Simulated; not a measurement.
# C₂H₉NOSi: a spread of methods and bases, part 2 of 2

Gaussian basis; the settings change from run to run. Earlier steps stand in the parts before.

## 9. B97M-V/def2-TZVP

Options: finite nuclei.

The input, in.yaml:

```yaml
crystal:
  periodic: [false, false, false]
  atoms:
    - {symbol: C, position_ang: [-1.367119, 0.520473, 0.399762]}
    - {symbol: N, position_ang: [-0.073240, -0.035936, 0.054860]}
    - {symbol: Si, position_ang: [0.199199, -1.734497, 0.119446]}
    - {symbol: C, position_ang: [0.769671, 0.836756, -0.705507]}
    - {symbol: O, position_ang: [1.209891, 1.952321, 0.032608]}
    - {symbol: H, position_ang: [-1.244809, 1.497182, 0.874050]}
    - {symbol: H, position_ang: [-1.883461, -0.132717, 1.106418]}
    - {symbol: H, position_ang: [-2.012630, 0.646678, -0.480496]}
    - {symbol: H, position_ang: [1.667137, -1.954349, 0.043138]}
    - {symbol: H, position_ang: [-0.441998, -2.515760, -0.981250]}
    - {symbol: H, position_ang: [-0.352826, -2.250941, 1.399896]}
    - {symbol: H, position_ang: [1.620087, 0.255809, -1.085842]}
    - {symbol: H, position_ang: [0.237722, 1.267603, -1.563157]}
    - {symbol: H, position_ang: [1.659574, 1.618178, 0.814976]}
basis:
  gaussian: {orbitals: def2-TZVP, nuclear_model: gaussian}
hamiltonian: {xc: {name: B97M-V}}
output: {forces: true}
```

The run is started by

```bash
$ dft run in.yaml --threads 4 --pin off --events-out ev --progress --plain --max-ram 10444MiB
```

The program printed:

```text
Functional definition: B97M-V
  name "B97M-V"
  cite "Mardirossian & Head-Gordon, J. Chem. Phys. 142, 074111 (2015) doi:10.1063/1.4907719"
  cite "Becke, J. Chem. Phys. 107, 8554 (1997) doi:10.1063/1.475007"
  cite "Vydrov & Van Voorhis, J. Chem. Phys. 133, 244103 (2010) doi:10.1063/1.3521275"
  # Of w^i u^j: cxij and so on, Table III.
  parameter cx00 = 1.000
  parameter cx01 = 1.308
  parameter cx02 = 1.901
  parameter cx10 = 0.416
  parameter cx11 = 3.070
  parameter css00 = 1.000
  parameter css02 = -1.855
  parameter css10 = -5.668
  parameter css32 = -20.497
  parameter css42 = -20.364
  parameter cos00 = 1.000
  parameter cos01 = 1.573
  parameter cos03 = -6.298
  parameter cos10 = 2.535
  parameter cos32 = -6.427
  parameter b = 6.0
  parameter c = 0.01
  gx(w, u) = cx00 + cx01*u + cx02*u^2 + (cx10 + cx11*u)*w
  gss(w, u) = css00 + css02*u^2 + css10*w + (css32*w^3 + css42*w^4)*u^2
  gos(w, u) = cos00 + cos01*u + cos03*u^3 + cos10*w + cos32*w^3*u^2
  exchange = spin_sum(e_x_unif_s*gx(b97_w, b97_u_x))
  correlation = spin_sum(e_c_pw_mod_same_spin*gss(b97_w, b97_u_same))
      + integral(e_c_pw_mod_opposite_spin*gos(b97_w_opposite, b97_u_opposite)) + vv10(b, c)
1314 factors; their error is unknown
mean field evaluation 1: about -13624.7443 eV, gradient 7.0e1 eV
mean field evaluation 2: about -13598.1003 eV, gradient 1.3e2 eV
mean field evaluation 4: about -13634.8942 eV, gradient 9.0e0 eV
mean field evaluation 8: about -13635.0548 eV, gradient 2.8e-1 eV
mean field evaluation 16: about -13635.0193 eV, gradient 4.3e-4 eV
mean field -13635.01934314 eV, -501.0777187125 hartree, gradient 3.7e-5 eV, S^2 0.000000; 0 other end points of the search recorded, 0 dependent functions left out
the calculation of the forces begins
reference -13635.01941163 eV, -501.0777212293 hartree; 25, 25 occupied and 190, 190 virtual orbitals, 1314 factors
Total energy: -13635.01941163 eV, -501.0777212293 hartree
Atom 0 at    -1.367119     0.520473     0.399762 Å, force    -0.126724     0.088117     0.051758 eV/Å
Atom 1 at    -0.073240    -0.035936     0.054860 Å, force     0.094696    -0.172691     0.044234 eV/Å
Atom 2 at     0.199199    -1.734497     0.119446 Å, force    -0.006921     0.120853     0.006416 eV/Å
Atom 3 at     0.769671     0.836756    -0.705507 Å, force     0.029763    -0.079499    -0.187503 eV/Å
Atom 4 at     1.209891     1.952321     0.032608 Å, force    -0.025971     0.078254     0.041349 eV/Å
Atom 5 at    -1.244809     1.497182     0.874050 Å, force    -0.025441    -0.155153    -0.082432 eV/Å
Atom 6 at    -1.883461    -0.132717     1.106418 Å, force     0.087406     0.111437    -0.121860 eV/Å
Atom 7 at    -2.012630     0.646678    -0.480496 Å, force     0.083377    -0.006691     0.123397 eV/Å
Atom 8 at     1.667137    -1.954349     0.043138 Å, force    -0.063498     0.002855     0.001964 eV/Å
Atom 9 at    -0.441998    -2.515760    -0.981250 Å, force     0.015487    -0.006015     0.027433 eV/Å
Atom 10 at    -0.352826    -2.250941     1.399896 Å, force     0.014245     0.013514    -0.052702 eV/Å
Atom 11 at     1.620087     0.255809    -1.085842 Å, force    -0.137541     0.068644     0.049770 eV/Å
Atom 12 at     0.237722     1.267603    -1.563157 Å, force     0.082638    -0.038096     0.140070 eV/Å
Atom 13 at     1.659574     1.618178     0.814976 Å, force    -0.021515    -0.025530    -0.041894 eV/Å
Dipole moment:    -0.045702    -0.092913     0.082979 e Å
```

It took 4.2 s on 4 threads of Intel Xeon 6975P-C, shared host.

Largest force 0.206 eV/Å, dipole 0.64 D.

## 10. BLYP/pcseg-2

Options: atoms shaken by 0.08 Å, density fitting with cc-pVTZ-jkfit, D4 dispersion, relativity set to scalar.

The input, in.yaml:

```yaml
crystal:
  periodic: [false, false, false]
  atoms:
    - {symbol: C, position_ang: [-1.423282, 0.504294, 0.343102]}
    - {symbol: N, position_ang: [-0.015822, -0.082594, 0.146007]}
    - {symbol: Si, position_ang: [0.224119, -1.686498, -0.004552]}
    - {symbol: C, position_ang: [0.822215, 0.816293, -0.764177]}
    - {symbol: O, position_ang: [1.279249, 1.989674, 0.166735]}
    - {symbol: H, position_ang: [-1.240710, 1.393885, 0.921526]}
    - {symbol: H, position_ang: [-1.916937, -0.184538, 1.116406]}
    - {symbol: H, position_ang: [-2.061456, 0.507131, -0.363701]}
    - {symbol: H, position_ang: [1.619417, -1.948480, -0.050942]}
    - {symbol: H, position_ang: [-0.360246, -2.471884, -0.902779]}
    - {symbol: H, position_ang: [-0.294933, -2.299952, 1.537115]}
    - {symbol: H, position_ang: [1.623936, 0.323256, -1.081082]}
    - {symbol: H, position_ang: [0.257286, 1.109236, -1.597479]}
    - {symbol: H, position_ang: [1.565822, 1.586516, 0.767182]}
basis:
  gaussian: {orbitals: pcseg-2, fitting: {mean_field: cc-pVTZ-jkfit}}
hamiltonian: {xc: {name: BLYP}, dispersion: d4, pseudopotentials: {relativity: scalar}}
```

Same command.

The program printed:

```text
Functional definition: BLYP
  name "BLYP"
  cite "Becke, Phys. Rev. A 38, 3098 (1988) doi:10.1103/PhysRevA.38.3098"
  cite "Lee, Yang & Parr, Phys. Rev. B 37, 785 (1988) doi:10.1103/PhysRevB.37.785"
  parameter beta = 0.0042
  parameter a = 0.04918
  parameter b = 0.132
  parameter c = 0.2533
  parameter d = 0.349
  exchange = b88_x(beta = beta)
  correlation = lyp_c(a = a, b = b, c = c, d = d)
707 factors; integrals over basis functions are off by at most 8.4e-1 eV
mean field evaluation 1: about -13634.3022 eV, gradient 8.9e1 eV
mean field evaluation 2: about -13572.5732 eV, gradient 1.8e2 eV
mean field evaluation 4: about -13649.5564 eV, gradient 1.7e1 eV
mean field evaluation 8: about -13650.1613 eV, gradient 2.3e-1 eV
mean field evaluation 16: about -13650.1580 eV, gradient 3.5e-5 eV
mean field -13650.15795571 eV, -501.6340524629 hartree, gradient 3.5e-5 eV, S^2 0.000000; 0 other end points of the search recorded, 0 dependent functions left out
reference -13650.15838840 eV, -501.6340683640 hartree; 25, 25 occupied and 255, 255 virtual orbitals, 707 factors
Total energy: -13650.80036705 eV, -501.6576606444 hartree
Relativity: scalar
```

It took 1.3 s on 4 threads of Intel Xeon 6975P-C, shared host.

## 11. The runs in one table

| level | charge | multiplicity | geometry | functions | energy (eV) | time |
| --- | --- | --- | --- | --- | --- | --- |
| LC-wPBE/cc-pVDZ | -1 | 2 | relaxed | 119 | -13626.714 | 6.5 s |
| rPW86-PBE/aug-cc-pVDZ | 0 | 1 | relaxed | 200 | -13655.888 | 3.5 s |
| wB97X/def2-SVPD | 0 | 1 | relaxed | 179 | -13627.635 | 14 s |
| SPW92/pcseg-2 | 0 | 1 | shaken | 280 | -13558.140 | 8 s |
| wPBEh/def2-SVPD | 0 | 1 | relaxed | 179 | -13620.151 | 1.9 s |
| wB97M-V/aug-cc-pVTZ | 0 | 1 | scaled | 441 | -13621.910 | 12 s |
| PBE0/def2-TZVPD | 0 | 1 | relaxed | 275 | -13628.319 | 2.9 s |
| B97M-V/def2-TZVP | 0 | 1 | relaxed | 215 | -13635.019 | 4.2 s |
| BLYP/pcseg-2 | 0 | 1 | shaken | 280 | -13650.800 | 1.3 s |

## 12. Outcome

What follows sums up all 2 parts.

| quantity | value |
| --- | --- |
| runs | 9 |
| quickest | BLYP/pcseg-2, 1.3 s |
| slowest | wB97X/def2-SVPD, 14 s |
| spread of total energies, same state and geometry | 35.7 eV |
| dipole, same state and geometry | 0.64 to 0.95 D |

In words: wB97X/def2-SVPD took 11 times as long as BLYP/pcseg-2. The jobs differ in tasks and options as well as level. The totals spread over 36 eV; they can't be compared across methods or bases. At the PBE0-D4/def2-TZVP geometry and in the same state, the sound runs without point charges leave forces up to 0.52 eV/Å (wPBEh/def2-SVPD). At that geometry and state the dipole changes by 50 % between the lowest and highest value.
